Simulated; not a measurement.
# AsPH₄+ (doublet): one geometry, many settings

What do other methods and options give for AsPH₄+ (doublet) at this geometry, and how long do they take?

Computed with an electronic-structure code, Gaussian basis. Level: the settings change from run to run.

17 further runs of the same task are left out: 2 for a known fault of the program, 5 that didn't finish, 10 set aside as unsound or not needed.

### 1 The system

The geometry is a PBE0/def2-TZVP stationary point (not a proven minimum) of the parent state, kept for this charge and spin. No spin-orbit coupling is included. The filled d shell of As may be among the frozen orbitals whatever the setting's name suggests; the logs give the count.

6 atoms, charge 1, spin multiplicity 2.

Atoms are counted from 1 here; the program's logs count them from 0.

Bond lengths: P1–As2 2.345 Å, P1–H3 1.422 Å, P1–H4 1.422 Å, As2–H5 1.525 Å, As2–H6 1.525 Å. Angles: As2–P1–H3 93.1°, As2–P1–H4 93.1°, H3–P1–H4 91.9°, P1–As2–H5 92.4°, P1–As2–H6 92.4°, H5–As2–H6 91.1°.

### 2 HF/6-31G

in.yaml reads:

```yaml
crystal:
  periodic: [false, false, false]
  atoms:
    - {symbol: P, position_ang: [0.136118, 0.000001, 1.635095]}
    - {symbol: As, position_ang: [-0.060491, 0.000000, -0.701266]}
    - {symbol: H, position_ang: [-0.839260, 1.022573, 1.794904]}
    - {symbol: H, position_ang: [-0.839263, -1.022569, 1.794905]}
    - {symbol: H, position_ang: [0.996020, 1.088521, -0.854924]}
    - {symbol: H, position_ang: [0.996017, -1.088524, -0.854923]}
basis:
  gaussian: {orbitals: 6-31G}
total_charge: 1
magnetization: {spin_polarized: true, initial_magnetization: 1}
hamiltonian: {xc: hf}
output: {forces: true, orbitals: {seedname: orbitals}}
```

On the command line:

```console
$ dft run in.yaml --threads 1 --pin off --events-out ev --progress --plain --max-ram 2393MiB
```

Standard output:

```text
Functional definition: HF
  name "HF"
  cite "Fock, Z. Phys. 61, 126 (1930) doi:10.1007/BF01340294"
  parent pbe
  exchange = exact_x
  correlation = 0
518 factors; integrals over basis functions are off by at most 3.3e-4 eV
mean field evaluation 1: about -70109.5627 eV, gradient 7.5e0 eV
mean field evaluation 2: about -70109.6150 eV, gradient 7.5e0 eV
mean field evaluation 4: about -70110.3386 eV, gradient 1.5e0 eV
mean field evaluation 8: about -70110.4402 eV, gradient 2.3e-1 eV
mean field evaluation 16: about -70109.8717 eV, gradient 2.7e0 eV
mean field evaluation 32: about -70110.0773 eV, gradient 1.8e0 eV
mean field -70110.44450215 eV, -2576.5113128880 hartree, gradient 7.0e-5 eV, S^2 0.808475; 0 other end points of the search recorded, 0 dependent functions left out
the calculation of the forces begins
reference -70110.44450215 eV, -2576.5113128880 hartree; 26, 25 occupied and 24, 25 virtual orbitals, 518 factors
Total energy: -70110.44450215 eV, -2576.5113128880 hartree
Atom 0 at     0.136118     0.000001     1.635095 Å, force    -2.142291     0.000003     0.030713 eV/Å
Atom 1 at    -0.060491     0.000000    -0.701266 Å, force     2.336282    -0.000003    -0.496160 eV/Å
Atom 2 at    -0.839260     1.022573     1.794904 Å, force     0.495754     0.302396     0.775309 eV/Å
Atom 3 at    -0.839263    -1.022569     1.794905 Å, force     0.495753    -0.302397     0.775309 eV/Å
Atom 4 at     0.996020     1.088521    -0.854924 Å, force    -0.592749     0.026514    -0.542585 eV/Å
Atom 5 at     0.996017    -1.088524    -0.854923 Å, force    -0.592749    -0.026513    -0.542585 eV/Å
Dipole moment:    -0.028127     0.000000     0.365200 e Å
```

Wall time 5.5 s (1 thread of Intel Xeon at 2.50GHz, shared host).

From the report: ⟨S²⟩ of the determinant 0.808 (pure doublet: 0.75).

### 3 CASSCF(17,9)/STO-3G

in.yaml: that of step 2 with these lines changed.

```diff
@@ -10,6 +10,7 @@
 basis:
-  gaussian: {orbitals: 6-31G}
+  gaussian: {orbitals: STO-3G}
 total_charge: 1
-magnetization: {spin_polarized: true, initial_magnetization: 1}
-hamiltonian: {xc: hf}
-output: {forces: true, orbitals: {seedname: orbitals}}
+magnetization: {spin_polarized: false, initial_magnetization: 1}
+hamiltonian: {pseudopotentials: {relativity: scalar}}
+correlation: {active_space: {window: {electrons: 17, orbitals: 9}}}
+output: {forces: true}
```

The command is unchanged.

Standard output:

```text
Functional definition: HF
  name "HF"
  cite "Fock, Z. Phys. 61, 126 (1930) doi:10.1007/BF01340294"
  parent pbe
  exchange = exact_x
  correlation = 0
328 factors; integrals over basis functions are off by at most 2.2e-5 eV
mean field evaluation 1: about -69879.8151 eV, gradient 3.9e0 eV
mean field evaluation 2: about -69879.8360 eV, gradient 3.9e0 eV
mean field evaluation 4: about -69880.0030 eV, gradient 6.9e-1 eV
mean field evaluation 8: about -69880.0141 eV, gradient 1.2e-1 eV
mean field evaluation 16: about -69880.0345 eV, gradient 4.5e-6 eV
mean field -69880.03451120 eV, -2568.0439018980 hartree, gradient 4.5e-6 eV, S^2 0.750000; 2 other end points of the search recorded, 0 dependent functions left out
reference -69880.03451120 eV, -2568.0439018980 hartree; 26, 25 occupied and 5, 6 virtual orbitals, 328 factors
state -69880.03451120 eV, -2568.0439018980 hartree
the calculation of the forces begins
Total energy: -69880.03451120 eV, -2568.0439018980 hartree
Relativity: scalar
Atom 0 at     0.136118     0.000001     1.635095 Å, force    -3.227891     0.000004    -0.828565 eV/Å
Atom 1 at    -0.060491     0.000000    -0.701266 Å, force     4.202356    -0.000005     1.438330 eV/Å
Atom 2 at    -0.839260     1.022573     1.794904 Å, force     0.990373    -0.570356     0.363985 eV/Å
Atom 3 at    -0.839263    -1.022569     1.794905 Å, force     0.990374     0.570354     0.363984 eV/Å
Atom 4 at     0.996020     1.088521    -0.854924 Å, force    -1.477607    -0.598498    -0.668867 eV/Å
Atom 5 at     0.996017    -1.088524    -0.854923 Å, force    -1.477605     0.598502    -0.668867 eV/Å
Dipole moment:    -0.024869     0.000000     0.192955 e Å
```

It took 2.8 s on 1 thread of Intel Xeon at 2.50GHz, shared host.

From the report: 9 determinants; active occupations 2.00, 2.00, 2.00, 2.00, 2.00, 2.00, 2.00, 2.00, 1.00. With so small a space the active step adds no correlation: the energy is the mean field's.

### 4 CISD/cc-pVDZ

in.yaml: that of step 3 with these lines changed.

```diff
@@ -10,7 +10,5 @@
 basis:
-  gaussian: {orbitals: STO-3G}
+  gaussian: {orbitals: cc-pVDZ, fitting: {mean_field: def2-universal-jkfit}}
 total_charge: 1
 magnetization: {spin_polarized: false, initial_magnetization: 1}
-hamiltonian: {pseudopotentials: {relativity: scalar}}
-correlation: {active_space: {window: {electrons: 17, orbitals: 9}}}
-output: {forces: true}
+correlation: {active_space: {ras: {orbitals: [6, 1, 39], electrons: 13, max_holes: 2, max_particles: 2}, fixed_orbitals: true}}
```

Launched as before.

Standard output:

```text
Functional definition: HF
  name "HF"
  cite "Fock, Z. Phys. 61, 126 (1930) doi:10.1007/BF01340294"
  parent pbe
  exchange = exact_x
  correlation = 0
466 factors; integrals over basis functions are off by at most 3.9e-1 eV
mean field evaluation 1: about -70120.5145 eV, gradient 1.1e1 eV
mean field evaluation 2: about -70121.2011 eV, gradient 4.2e0 eV
mean field evaluation 4: about -70121.3292 eV, gradient 6.1e-1 eV
mean field evaluation 8: about -70121.3378 eV, gradient 1.4e-1 eV
mean field evaluation 16: about -70120.8792 eV, gradient 5.1e0 eV
mean field -70121.36560070 eV, -2576.9126558570 hartree, gradient 2.0e-6 eV, S^2 0.750000; 2 other end points of the search recorded, 0 dependent functions left out
reference -70121.36560070 eV, -2576.9126558570 hartree; 26, 25 occupied and 39, 40 virtual orbitals, 466 factors
state -70127.98580528 eV, -2577.1559438881 hartree
Total energy: -70127.98580528 eV, -2577.1559438881 hartree
```

It took 16 s on 1 thread of Intel Xeon at 2.50GHz, shared host.

From the report: 71,562 determinants.

### 5 MP2 on ROHF/6-31G

in.yaml: that of step 4 with these lines changed.

```diff
@@ -10,5 +10,6 @@
 basis:
-  gaussian: {orbitals: cc-pVDZ, fitting: {mean_field: def2-universal-jkfit}}
+  gaussian: {orbitals: 6-31G}
 total_charge: 1
 magnetization: {spin_polarized: false, initial_magnetization: 1}
-correlation: {active_space: {ras: {orbitals: [6, 1, 39], electrons: 13, max_holes: 2, max_particles: 2}, fixed_orbitals: true}}
+correlation: {method: mp2, electrons: outside_noble_gas}
+output: {forces: true}
```

Launched as before.

Standard output:

```text
Functional definition: HF
  name "HF"
  cite "Fock, Z. Phys. 61, 126 (1930) doi:10.1007/BF01340294"
  parent pbe
  exchange = exact_x
  correlation = 0
518 factors; integrals over basis functions are off by at most 3.3e-4 eV
mean field evaluation 1: about -70109.5497 eV, gradient 9.6e0 eV
mean field evaluation 2: about -70109.6017 eV, gradient 9.7e0 eV
mean field evaluation 4: about -70110.1593 eV, gradient 1.9e0 eV
mean field evaluation 8: about -70110.1947 eV, gradient 3.9e-1 eV
mean field evaluation 16: about -70110.2432 eV, gradient 2.5e-1 eV
mean field evaluation 32: about -70107.8267 eV, gradient 1.0e1 eV
mean field -70110.24437817 eV, -2576.5039584671 hartree, gradient 7.9e-6 eV, S^2 0.750000; 2 other end points of the search recorded, 0 dependent functions left out
19 core orbitals not correlated: weight in the atoms' cores, before any rotation towards them, 0.999 or more for the frozen orbitals, at most 0.000 for the correlated occupied ones
reference -70110.24437817 eV, -2576.5039584671 hartree; 7, 6 occupied and 24, 25 virtual orbitals, 518 factors
second order -3.11236116 eV of doubles, -0.06578423 eV of singles
the calculation of the forces begins
Total energy: -70113.42252355 eV, -2576.6207531558 hartree
Atom 0 at     0.136118     0.000001     1.635095 Å, force    -1.448345     0.000002    -0.529763 eV/Å
Atom 1 at    -0.060491     0.000000    -0.701266 Å, force     1.822502    -0.000002     0.232706 eV/Å
Atom 2 at    -0.839260     1.022573     1.794904 Å, force     0.133830     0.606163     0.770128 eV/Å
Atom 3 at    -0.839263    -1.022569     1.794905 Å, force     0.133828    -0.606162     0.770129 eV/Å
Atom 4 at     0.996020     1.088521    -0.854924 Å, force    -0.320908     0.343751    -0.621600 eV/Å
Atom 5 at     0.996017    -1.088524    -0.854923 Å, force    -0.320909    -0.343751    -0.621599 eV/Å
Dipole moment:    -0.061103     0.000000     0.313767 e Å
```

It took 8.6 s on 1 thread of Intel Xeon at 2.50GHz, shared host.

### 6 CCSD on ROHF/cc-pVDZ

in.yaml: that of step 5 with these lines changed.

```diff
@@ -10,6 +10,5 @@
 basis:
-  gaussian: {orbitals: 6-31G}
+  gaussian: {orbitals: cc-pVDZ}
 total_charge: 1
 magnetization: {spin_polarized: false, initial_magnetization: 1}
-correlation: {method: mp2, electrons: outside_noble_gas}
-output: {forces: true}
+correlation: {method: ccsd, electrons: outside_noble_gas}
```

Same command.

Standard output:

```text
Functional definition: HF
  name "HF"
  cite "Fock, Z. Phys. 61, 126 (1930) doi:10.1007/BF01340294"
  parent pbe
  exchange = exact_x
  correlation = 0
693 factors; integrals over basis functions are off by at most 1.2e-3 eV
mean field evaluation 1: about -70120.5124 eV, gradient 1.1e1 eV
mean field evaluation 2: about -70120.5162 eV, gradient 1.1e1 eV
mean field evaluation 4: about -70121.2982 eV, gradient 2.2e0 eV
mean field evaluation 8: about -70121.3380 eV, gradient 1.5e-1 eV
mean field evaluation 16: about -70121.3670 eV, gradient 3.1e-2 eV
mean field evaluation 32: about -70121.3327 eV, gradient 9.7e-2 eV
mean field evaluation 64: about -70121.3303 eV, gradient 5.3e-2 eV
mean field evaluation 96: about -70121.3303 eV, gradient 1.7e-1 eV
mean field evaluation 128: about -70121.3312 eV, gradient 4.3e-2 eV
mean field evaluation 160: about -70117.5971 eV, gradient 3.5e-2 eV
mean field evaluation 192: about -70118.4924 eV, gradient 6.1e0 eV
mean field -70121.36710201 eV, -2576.9127110293 hartree, gradient 3.3e-6 eV, S^2 0.750000; 4 other end points of the search recorded, 0 dependent functions left out
determinant -70121.36710201 eV, -2576.9127110293 hartree, with singles and doubles -70128.76945950 eV, -2577.1847426495 hartree
determinant -70118.79966718 eV, -2576.8183595393 hartree, with singles and doubles -70126.22169224 eV, -2577.0911139296 hartree
19 core orbitals not correlated: weight in the atoms' cores, before any rotation towards them, 1.000 or more for the frozen orbitals, at most 0.000 for the correlated occupied ones
reference -70121.36710201 eV, -2576.9127110293 hartree; 7, 6 occupied and 39, 40 virtual orbitals, 693 factors
second order -6.05251404 eV of doubles, -0.10222280 eV of singles
cycle   1  -7.40244622 eV  change   -8.9e-5 eV  update   2.4e-3
cycle   2  -7.40350807 eV  change   -1.1e-3 eV  update   1.6e-3
cycle   3  -7.40300301 eV  change    5.1e-4 eV  update   8.8e-4
cycle   4  -7.40353726 eV  change   -5.3e-4 eV  update   5.4e-4
cycle   5  -7.40456784 eV  change   -1.0e-3 eV  update   1.7e-4
cycle   6  -7.40471120 eV  change   -1.4e-4 eV  update   5.8e-5
cycle   7  -7.40466240 eV  change    4.9e-5 eV  update   2.3e-5
cycle   8  -7.40465402 eV  change    8.4e-6 eV  update   6.3e-6
Total energy: -70128.77175603 eV, -2577.1848270453 hartree
```

Wall time 41 s (1 thread of Intel Xeon at 2.50GHz, shared host).

From the report: correlation -7.4047 eV; T1 0.049; largest double amplitude 0.07.

### 7 BCCD(T) on ROHF/cc-pVDZ

in.yaml: that of step 6 with these lines changed.

```diff
@@ -10,5 +10,7 @@
 basis:
-  gaussian: {orbitals: cc-pVDZ}
+  gaussian: {orbitals: cc-pVDZ, fitting: {mean_field: def2-universal-jkfit}}
 total_charge: 1
 magnetization: {spin_polarized: false, initial_magnetization: 1}
-correlation: {method: ccsd, electrons: outside_noble_gas}
+correlation: {method: bccd_t, electrons: outside_noble_gas}
+accuracy: high
+output: {forces: true}
```

The command is unchanged.

Standard output:

```text
Functional definition: HF
  name "HF"
  cite "Fock, Z. Phys. 61, 126 (1930) doi:10.1007/BF01340294"
  parent pbe
  exchange = exact_x
  correlation = 0
466 factors; integrals over basis functions are off by at most 3.9e-1 eV
mean field evaluation 1: about -70120.5145 eV, gradient 1.1e1 eV
mean field evaluation 2: about -70121.2012 eV, gradient 4.2e0 eV
mean field evaluation 4: about -70121.3295 eV, gradient 6.1e-1 eV
mean field evaluation 8: about -70121.3378 eV, gradient 1.4e-1 eV
mean field evaluation 16: about -70121.3656 eV, gradient 2.4e-8 eV
mean field evaluation 32: about -70121.2700 eV, gradient 9.8e-1 eV
mean field evaluation 64: about -70121.3288 eV, gradient 1.7e-1 eV
mean field evaluation 96: about -70118.6822 eV, gradient 6.3e0 eV
mean field evaluation 128: about -70118.7805 eV, gradient 8.0e-1 eV
mean field -70121.36560073 eV, -2576.9126558582 hartree, gradient 2.4e-8 eV, S^2 0.750000; 4 other end points of the search recorded, 0 dependent functions left out
determinant -70121.36560073 eV, -2576.9126558582 hartree, with singles and doubles -70128.76523949 eV, -2577.1845875667 hartree
determinant -70118.79790490 eV, -2576.8182947769 hartree, with singles and doubles -70126.21741856 eV, -2577.0909568748 hartree
19 core orbitals not correlated: weight in the atoms' cores, before any rotation towards them, 1.000 or more for the frozen orbitals, at most 0.000 for the correlated occupied ones
reference -70121.36560073 eV, -2576.9126558582 hartree; 7, 6 occupied and 39, 40 virtual orbitals, 466 factors
second order -6.04300401 eV of doubles, -0.10222051 eV of singles
cycle   1  -7.40806834 eV  change   -8.4e-3 eV  update   2.5e-2
cycle   2  -7.40750935 eV  change    5.6e-4 eV  update   1.0e-2
cycle   3  -7.40120726 eV  change    6.3e-3 eV  update   6.5e-3
cycle   4  -7.39902338 eV  change    2.2e-3 eV  update   4.6e-3
cycle   5  -7.40064916 eV  change   -1.6e-3 eV  update   2.6e-3
cycle   6  -7.40036144 eV  change    2.9e-4 eV  update   1.0e-3
cycle   7  -7.40047888 eV  change   -1.2e-4 eV  update   4.1e-4
cycle   8  -7.40044098 eV  change    3.8e-5 eV  update   1.7e-4
cycle   9  -7.40042178 eV  change    1.9e-5 eV  update   6.7e-5
cycle  10  -7.40041490 eV  change    6.9e-6 eV  update   3.4e-5
cycle  11  -7.40040708 eV  change    7.8e-6 eV  update   2.0e-5
cycle  12  -7.40040573 eV  change    1.3e-6 eV  update   1.1e-5
cycle  13  -7.40040337 eV  change    2.4e-6 eV  update   5.1e-6
cycle  14  -7.40040240 eV  change    9.7e-7 eV  update   1.6e-6
cycle  15  -7.40040218 eV  change    2.2e-7 eV  update   6.1e-7
cycle  16  -7.40040209 eV  change    9.1e-8 eV  update   2.5e-7
cycle  17  -7.40040204 eV  change    4.3e-8 eV  update   1.0e-7
cycle  18  -7.40040205 eV  change   -3.2e-9 eV  update   4.9e-8
cycle  19  -7.40040197 eV  change    7.7e-8 eV  update   8.8e-8
cycle  20  -7.40040196 eV  change    1.3e-8 eV  update   2.9e-8
cycle  21  -7.40040196 eV  change   8.5e-10 eV  update   9.3e-9
cycle  22  -7.40040195 eV  change    1.1e-9 eV  update   3.8e-9
cycle  23  -7.40040195 eV  change   1.7e-10 eV  update   1.4e-9
perturbative correction -0.25067500 eV, -0.0092121363 hartree
the calculation of the forces begins
Total energy: -70129.01667768 eV, -2577.1938277501 hartree
Atom 0 at     0.136118     0.000001     1.635095 Å, force    -1.378852     0.000001    -0.827636 eV/Å
Atom 1 at    -0.060491     0.000000    -0.701266 Å, force     1.557205    -0.000002     0.691264 eV/Å
Atom 2 at    -0.839260     1.022573     1.794904 Å, force     0.238011     0.364527     0.521467 eV/Å
Atom 3 at    -0.839263    -1.022569     1.794905 Å, force     0.238010    -0.364527     0.521467 eV/Å
Atom 4 at     0.996020     1.088521    -0.854924 Å, force    -0.327187     0.239503    -0.453281 eV/Å
Atom 5 at     0.996017    -1.088524    -0.854923 Å, force    -0.327187    -0.239503    -0.453281 eV/Å
Dipole moment:    -0.011497     0.000000     0.329506 e Å
```

Wall time 62 s (1 thread of Intel Xeon at 2.50GHz, shared host); peak memory 0.3 GiB.

From the report: correlation -7.6511 eV; largest double amplitude 0.07.

### 8 CCSD(T) on UHF/cc-pVDZ

in.yaml: that of step 7 with these lines changed.

```diff
@@ -10,7 +10,5 @@
 basis:
-  gaussian: {orbitals: cc-pVDZ, fitting: {mean_field: def2-universal-jkfit}}
+  gaussian: {orbitals: cc-pVDZ}
 total_charge: 1
-magnetization: {spin_polarized: false, initial_magnetization: 1}
-correlation: {method: bccd_t, electrons: outside_noble_gas}
-accuracy: high
-output: {forces: true}
+magnetization: {spin_polarized: true, initial_magnetization: 1}
+correlation: {method: ccsd_t, electrons: valence}
```

The command is unchanged.

Standard output:

```text
Functional definition: HF
  name "HF"
  cite "Fock, Z. Phys. 61, 126 (1930) doi:10.1007/BF01340294"
  parent pbe
  exchange = exact_x
  correlation = 0
693 factors; integrals over basis functions are off by at most 1.2e-3 eV
mean field evaluation 1: about -70120.5256 eV, gradient 8.9e0 eV
mean field evaluation 2: about -70120.5294 eV, gradient 8.9e0 eV
mean field evaluation 4: about -70121.5435 eV, gradient 1.7e0 eV
mean field evaluation 8: about -70121.6590 eV, gradient 9.3e-2 eV
mean field evaluation 16: about -70121.6053 eV, gradient 9.5e-1 eV
mean field evaluation 32: about -70118.9134 eV, gradient 3.9e-1 eV
mean field evaluation 64: about -70118.5644 eV, gradient 7.6e-4 eV
mean field evaluation 96: about -70120.4331 eV, gradient 3.8e0 eV
mean field -70121.65984171 eV, -2576.9234690148 hartree, gradient 7.2e-6 eV, S^2 0.825333; 5 other end points of the search recorded, 0 dependent functions left out
determinant -70121.65984171 eV, -2576.9234690148 hartree, with singles and doubles -70129.25480416 eV, -2577.2025787366 hartree
determinant -70118.99596985 eV, -2576.8255735296 hartree, with singles and doubles -70126.70556826 eV, -2577.1088960454 hartree
determinant -70118.90766434 eV, -2576.8223283618 hartree, with singles and doubles -70126.66814259 eV, -2577.1075206772 hartree
determinant -70118.56443817 eV, -2576.8097150329 hartree, with singles and doubles -70126.78983485 eV, -2577.1119927852 hartree
14 core orbitals not correlated: weight in the atoms' cores, before any rotation towards them, 1.000 or more for the frozen orbitals, at most 0.000 for the correlated occupied ones
reference -70121.65984171 eV, -2576.9234690148 hartree; 12, 11 occupied and 39, 40 virtual orbitals, 693 factors
second order -6.35599427 eV of doubles, -0.00000000 eV of singles
cycle   1  -7.59462965 eV  change    3.3e-4 eV  update   2.3e-3
cycle   2  -7.59606322 eV  change   -1.4e-3 eV  update   1.8e-3
cycle   3  -7.59535652 eV  change    7.1e-4 eV  update   6.7e-4
cycle   4  -7.59549659 eV  change   -1.4e-4 eV  update   3.0e-4
cycle   5  -7.59592966 eV  change   -4.3e-4 eV  update   7.8e-5
cycle   6  -7.59605763 eV  change   -1.3e-4 eV  update   3.4e-5
cycle   7  -7.59605138 eV  change    6.2e-6 eV  update   1.6e-5
perturbative correction -0.25551202 eV, -0.0093898937 hartree
Total energy: -70129.51140512 eV, -2577.2120086480 hartree
```

Run time: 33 s. Hardware: 1 thread of Intel Xeon at 2.50GHz, shared host.

From the report: ⟨S²⟩ of the determinant 0.825 (pure doublet: 0.75); correlation -7.8516 eV; T1 0.020; largest double amplitude 0.06.

(Continued in part 2 of 2.)
